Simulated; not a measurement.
# C2H2OTe: single points with varied inputs

How do the results and run time of C2H2OTe respond when the settings are drawn wide?

Method: the settings change from run to run; program: unnamed code, Gaussian basis.

## Step 1: The molecule

The geometry comes from an earlier relaxation with PBE0-D4 in a triple-zeta def2 set; it is a stationary point. Te takes a core potential in def2 sets; no spin-orbit term is included.

6 atoms, charge 0, spin multiplicity 1.

Atoms are counted from 1 here; the program's logs count them from 0.

Bond lengths: Te1–C2 1.959 Å, Te1–H5 1.671 Å, C2–C3 1.423 Å, C3–O4 1.215 Å, C3–H6 1.122 Å. Angles: C2–Te1–H5 95.5°, Te1–C2–C3 119.8°, C2–C3–O4 128.6°, C2–C3–H6 109.3°, O4–C3–H6 121.7°.

## Step 2: wB97/def2-mTZVP

Options: multiplicity 3, atoms shaken by 0.08 Å, high accuracy.

in.yaml reads:

```yaml
crystal:
  periodic: [false, false, false]
  atoms:
    - {symbol: Te, position_ang: [-1.317821, -0.241753, -1.352106]}
    - {symbol: C, position_ang: [0.290245, 0.293628, -0.301895]}
    - {symbol: C, position_ang: [0.385964, -0.278628, 1.077856]}
    - {symbol: O, position_ang: [0.157751, 0.350635, 2.312951]}
    - {symbol: H, position_ang: [-0.820074, 0.661130, -2.850426]}
    - {symbol: H, position_ang: [1.240737, -1.048270, 1.021134]}
basis:
  gaussian: {orbitals: def2-mTZVP}
magnetization: {spin_polarized: true, initial_magnetization: 2}
hamiltonian: {xc: {name: wB97}}
accuracy: high
output: {forces: true}
```

The run is started by

```bash
$ dft run in.yaml --threads 2 --pin off --events-out ev --progress --plain --max-ram 4352MiB
```

The program printed:

```text
Functional definition: wB97
  name "wB97"
  cite "Chai & Head-Gordon, J. Chem. Phys. 128, 084106 (2008) doi:10.1063/1.2834918"
  cite "Becke, J. Chem. Phys. 107, 8554 (1997) doi:10.1063/1.475007"
  parameter omega = 0.4/bohr
  parameter cx1 = 1.13116
  parameter cx2 = -2.74915
  parameter cx3 = 12.0900
  parameter cx4 = -5.71642
  parameter css1 = -2.55352
  parameter css2 = 11.8926
  parameter css3 = -26.9452
  parameter css4 = 17.0927
  parameter cos1 = 3.99051
  parameter cos2 = -17.0066
  parameter cos3 = 1.07292
  parameter cos4 = 8.88211
  # The coefficients of nought are those of the uniform gas.
  exchange = spin_sum(e_x_unif_sr(omega)*poly(b97_u_x, 1, cx1, cx2, cx3, cx4)) + exact_x_lr(omega)
  correlation = spin_sum(e_c_pw_same_spin*poly(b97_u_same, 1, css1, css2, css3, css4))
      + integral(e_c_pw_opposite_spin*poly(b97_u_opposite, 1, cos1, cos2, cos3, cos4))
2168 factors; integrals over basis functions are off by at most 3.7e-9 eV
587 factors; integrals over basis functions are off by at most 2.0e-9 eV
mean field evaluation 1: about -11434.9637 eV, gradient 3.6e1 eV
mean field evaluation 2: about -11417.8341 eV, gradient 7.3e1 eV
mean field evaluation 4: about -11441.5302 eV, gradient 5.6e0 eV
mean field evaluation 8: about -11441.9978 eV, gradient 4.1e-1 eV
mean field evaluation 16: about -11442.0232 eV, gradient 4.0e-2 eV
mean field evaluation 32: about -11442.0236 eV, gradient 3.2e-5 eV
mean field -11442.02358605 eV, -420.4866111052 hartree, gradient 7.6e-8 eV, S^2 2.137147; 2 other end points of the search recorded, 0 dependent functions left out
the calculation of the forces begins
reference -11442.02358520 eV, -420.4866110741 hartree; 24, 22 occupied and 80, 82 virtual orbitals, 2168 factors
Total energy: -11442.02358520 eV, -420.4866110741 hartree
Atom 0 at    -1.317821    -0.241753    -1.352106 Å, force    -0.184480     1.101582    -2.784525 eV/Å
Atom 1 at     0.290245     0.293628    -0.301895 Å, force    -1.015542    -0.883703     3.349306 eV/Å
Atom 2 at     0.385964    -0.278628     1.077856 Å, force     3.008446     3.907312     3.431583 eV/Å
Atom 3 at     0.157751     0.350635     2.312951 Å, force     0.449118    -3.340630    -6.550109 eV/Å
Atom 4 at    -0.820074     0.661130    -2.850426 Å, force    -0.604901    -1.018366     1.565982 eV/Å
Atom 5 at     1.240737    -1.048270     1.021134 Å, force    -1.652641     0.233805     0.987763 eV/Å
Dipole moment:    -0.088202    -0.288800    -0.599530 e Å
```

Wall time 49 s (2 threads of Arm Neoverse V1, shared host); peak memory 0.8 GiB.

Largest force 7.367 eV/Å, dipole 3.22 D, ⟨S²⟩ 2.137. The spin excess of 0.14 shows a contaminated determinant.

## Step 3: wB97/def2-TZVP

in.yaml reads:

```yaml
crystal:
  periodic: [false, false, false]
  atoms:
    - {symbol: Te, position_ang: [-1.239489, -0.162168, -1.315961]}
    - {symbol: C, position_ang: [0.327849, 0.344517, -0.254726]}
    - {symbol: C, position_ang: [0.485410, -0.170687, 1.062330]}
    - {symbol: O, position_ang: [0.104424, 0.304912, 2.113180]}
    - {symbol: H, position_ang: [-0.791568, 0.689790, -2.681416]}
    - {symbol: H, position_ang: [1.155374, -1.070364, 1.030395]}
basis:
  gaussian: {orbitals: def2-TZVP}
hamiltonian: {xc: {name: wB97}}
output: {forces: true}
```

Launched as before.

The program printed:

```text
Functional definition: wB97
  name "wB97"
  cite "Chai & Head-Gordon, J. Chem. Phys. 128, 084106 (2008) doi:10.1063/1.2834918"
  cite "Becke, J. Chem. Phys. 107, 8554 (1997) doi:10.1063/1.475007"
  parameter omega = 0.4/bohr
  parameter cx1 = 1.13116
  parameter cx2 = -2.74915
  parameter cx3 = 12.0900
  parameter cx4 = -5.71642
  parameter css1 = -2.55352
  parameter css2 = 11.8926
  parameter css3 = -26.9452
  parameter css4 = 17.0927
  parameter cos1 = 3.99051
  parameter cos2 = -17.0066
  parameter cos3 = 1.07292
  parameter cos4 = 8.88211
  # The coefficients of nought are those of the uniform gas.
  exchange = spin_sum(e_x_unif_sr(omega)*poly(b97_u_x, 1, cx1, cx2, cx3, cx4)) + exact_x_lr(omega)
  correlation = spin_sum(e_c_pw_same_spin*poly(b97_u_same, 1, css1, css2, css3, css4))
      + integral(e_c_pw_opposite_spin*poly(b97_u_opposite, 1, cos1, cos2, cos3, cos4))
985 factors; their error is unknown
279 factors; integrals over basis functions are off by at most 1.0e-4 eV
mean field evaluation 1: about -11438.3658 eV, gradient 5.3e1 eV
mean field evaluation 2: about -11433.5144 eV, gradient 7.7e1 eV
mean field evaluation 4: about -11445.1021 eV, gradient 6.9e0 eV
mean field evaluation 8: about -11445.2420 eV, gradient 9.3e-2 eV
mean field evaluation 16: about -11445.1081 eV, gradient 2.1e-3 eV
mean field -11445.10805982 eV, -420.5999634255 hartree, gradient 5.6e-5 eV, S^2 0.000000; 0 other end points of the search recorded, 0 dependent functions left out
the calculation of the forces begins
reference -11445.10805042 eV, -420.5999630800 hartree; 23, 23 occupied and 132, 132 virtual orbitals, 985 factors
Total energy: -11445.10805042 eV, -420.5999630800 hartree
Atom 0 at    -1.239489    -0.162168    -1.315961 Å, force     0.194536     0.158700    -0.091185 eV/Å
Atom 1 at     0.327849     0.344517    -0.254726 Å, force    -0.199647     0.104830    -0.351819 eV/Å
Atom 2 at     0.485410    -0.170687     1.062330 Å, force     0.250893    -0.206121     0.158149 eV/Å
Atom 3 at     0.104424     0.304912     2.113180 Å, force    -0.100240     0.049289     0.077356 eV/Å
Atom 4 at    -0.791568     0.689790    -2.681416 Å, force    -0.071826    -0.121307     0.182883 eV/Å
Atom 5 at     1.155374    -1.070364     1.030395 Å, force    -0.073718     0.014608     0.024615 eV/Å
Dipole moment:    -0.361582    -0.384386    -0.836617 e Å
```

Run time: 6 s. Hardware: 2 threads of Arm Neoverse V1, shared host.

Largest force 0.418 eV/Å, dipole 4.75 D.

## Step 4: revPBE/ANO-RCC-VTZP

This run has unrestricted orbitals, the search for lower states set to off.

in.yaml: that of step 3 with these lines changed.

```diff
@@ -10,4 +10,5 @@
 basis:
-  gaussian: {orbitals: def2-TZVP}
-hamiltonian: {xc: {name: wB97}}
-output: {forces: true}
+  gaussian: {orbitals: ANO-RCC-VTZP}
+magnetization: {spin_polarized: true, initial_magnetization: 0}
+hamiltonian: {xc: {name: revPBE}}
+scf: {lower_state_search: off}
```

Launched as before.

The program printed:

```text
Functional definition: revPBE
  name "revPBE"
  cite "Zhang & Yang, Phys. Rev. Lett. 80, 890 (1998) doi:10.1103/PhysRevLett.80.890"
  cite "Perdew, Burke & Ernzerhof, Phys. Rev. Lett. 77, 3865 (1996) doi:10.1103/PhysRevLett.77.3865"
  parameter kappa = 1.245
  parameter beta = 0.06672455060314922
  exchange = pbe_x(kappa = kappa, mu = beta*pi^2/3)
  correlation = pbe_c(beta = beta)
these checks for a lower state are left out or cut short: stability, starts, cluster_reference, orbital_swaps, neighbouring_geometries, increment
1349 factors; their error is unknown
mean field evaluation 1: about -188994.6290 eV, gradient 6.2e1 eV
mean field evaluation 2: about -188444.0901 eV, gradient 2.2e2 eV
mean field evaluation 4: about -188947.1572 eV, gradient 1.1e2 eV
mean field evaluation 8: about -189016.5294 eV, gradient 1.0e0 eV
mean field evaluation 16: about -189016.5023 eV, gradient 5.4e-4 eV
mean field -189016.50232080 eV, -6946.2283403024 hartree, gradient 2.6e-6 eV, S^2 0.000000; 0 other end points of the search recorded, 0 dependent functions left out
reference -189016.50240144 eV, -6946.2283432660 hartree; 37, 37 occupied and 149, 149 virtual orbitals, 1349 factors
Total energy: -189016.50240144 eV, -6946.2283432660 hartree
Relativity: scalar
Checks for a lower state left out: stability, starts, cluster_reference, orbital_swaps, neighbouring_geometries, increment
```

Run time: 6 s. Hardware: 2 threads of Arm Neoverse V1, shared host; peak memory 0.33 GiB.

⟨S²⟩ 0.000.

## Step 5: wPBEh/def2-TZVPP

This run has relativity set to none.

in.yaml: that of step 4 with these lines changed.

```diff
@@ -10,5 +10,3 @@
 basis:
-  gaussian: {orbitals: ANO-RCC-VTZP}
-magnetization: {spin_polarized: true, initial_magnetization: 0}
-hamiltonian: {xc: {name: revPBE}}
-scf: {lower_state_search: off}
+  gaussian: {orbitals: def2-TZVPP}
+hamiltonian: {xc: {name: wPBEh}, pseudopotentials: {relativity: none}}
```

Launched as before.

The program printed:

```text
Functional definition: wPBEh
  name "wPBEh"
  cite "Heyd, Scuseria & Ernzerhof, J. Chem. Phys. 118, 8207 (2003) doi:10.1063/1.1564060"
  cite "Krukau, Vydrov, Izmaylov & Scuseria, J. Chem. Phys. 125, 224106 (2006) doi:10.1063/1.2404663"
  cite "Heyd & Scuseria, J. Chem. Phys. 120, 7274 (2004) doi:10.1063/1.1668634"
  cite "Ernzerhof & Perdew, J. Chem. Phys. 109, 3313 (1998) doi:10.1063/1.476928"
  cite "Perdew, Burke & Ernzerhof, Phys. Rev. Lett. 77, 3865 (1996) doi:10.1103/PhysRevLett.77.3865"
  parent pbe
  parameter a = 0.25
  parameter omega = 0.11/bohr
  exchange = wpbe_x - a*pbe_x_sr(omega) + a*exact_x_sr(omega)
  correlation = pbe_c
1067 factors; their error is unknown
83 factors; integrals over basis functions are off by at most 4.1e-7 eV
mean field evaluation 1: about -11423.8416 eV, gradient 7.8e1 eV
mean field evaluation 2: about -11209.1901 eV, gradient 2.6e2 eV
mean field evaluation 4: about -11393.4660 eV, gradient 1.2e2 eV
mean field evaluation 8: about -11440.7624 eV, gradient 5.1e-1 eV
mean field evaluation 16: about -11440.9177 eV, gradient 1.5e-3 eV
mean field -11440.91768705 eV, -420.4459700666 hartree, gradient 3.4e-5 eV, S^2 0.000000; 0 other end points of the search recorded, 0 dependent functions left out
reference -11440.91772435 eV, -420.4459714372 hartree; 23, 23 occupied and 148, 148 virtual orbitals, 1067 factors
Total energy: -11440.91772435 eV, -420.4459714372 hartree
```

Wall time 3.1 s (2 threads of Arm Neoverse V1, shared host); peak memory 0.35 GiB.

## Step 6: PBE0-DH/def2-TZVPP

Set apart from the defaults: atoms shaken by 0.03 Å, density fitting with def2-universal-jkfit, a grid of angular degree 11.

in.yaml reads:

```yaml
crystal:
  periodic: [false, false, false]
  atoms:
    - {symbol: Te, position_ang: [-1.217123, -0.157544, -1.312780]}
    - {symbol: C, position_ang: [0.327584, 0.344628, -0.284303]}
    - {symbol: C, position_ang: [0.449393, -0.173538, 1.046363]}
    - {symbol: O, position_ang: [0.087747, 0.356982, 2.164373]}
    - {symbol: H, position_ang: [-0.795007, 0.698164, -2.691670]}
    - {symbol: H, position_ang: [1.128930, -1.061760, 1.010115]}
basis:
  gaussian: {orbitals: def2-TZVPP, fitting: {mean_field: def2-universal-jkfit}, final_grid: {core_spheres: 5, valence_spheres: 4, degree: 11}}
hamiltonian: {xc: {name: PBE0-DH}}
```

The command is unchanged.

The program printed:

```text
Functional definition: PBE0-DH
  name "PBE0-DH"
  cite "Brémond & Adamo, J. Chem. Phys. 135, 024106 (2011) doi:10.1063/1.3604569"
  cite "Perdew, Burke & Ernzerhof, Phys. Rev. Lett. 77, 3865 (1996) doi:10.1103/PhysRevLett.77.3865"
  parameter a = 1/2
  parameter c = 1/8
  exchange = (1 - a)*pbe_x + a*exact_x
  correlation = (1 - c)*pbe_c + c*(mp2_os + mp2_ss)
481 factors; integrals over basis functions are off by at most 1.1e0 eV
mean field evaluation 1: about -11426.0027 eV, gradient 5.6e1 eV
mean field evaluation 2: about -11425.9992 eV, gradient 5.6e1 eV
mean field evaluation 4: about -11432.4740 eV, gradient 2.8e1 eV
mean field evaluation 8: about -11434.5248 eV, gradient 5.8e-1 eV
mean field evaluation 16: about -11434.5279 eV, gradient 3.5e-4 eV
mean field -11434.52793576 eV, -420.2111510378 hartree, gradient 4.2e-6 eV, S^2 0.000000; 0 other end points of the search recorded, 0 dependent functions left out
7 core orbitals not correlated: weight in the atoms' cores, before any rotation towards them, 1.000 or more for the frozen orbitals, at most 0.000 for the correlated occupied ones
reference -11434.52795619 eV, -420.2111517885 hartree; 16, 16 occupied and 148, 148 virtual orbitals, 481 factors
second order -33.60186820 eV of doubles, -0.00000000 eV of singles
Total energy: -11438.72818971 eV, -420.3655075235 hartree
```

It took 2.4 s on 2 threads of Arm Neoverse V1, shared host.

[end of part 1 of 2]
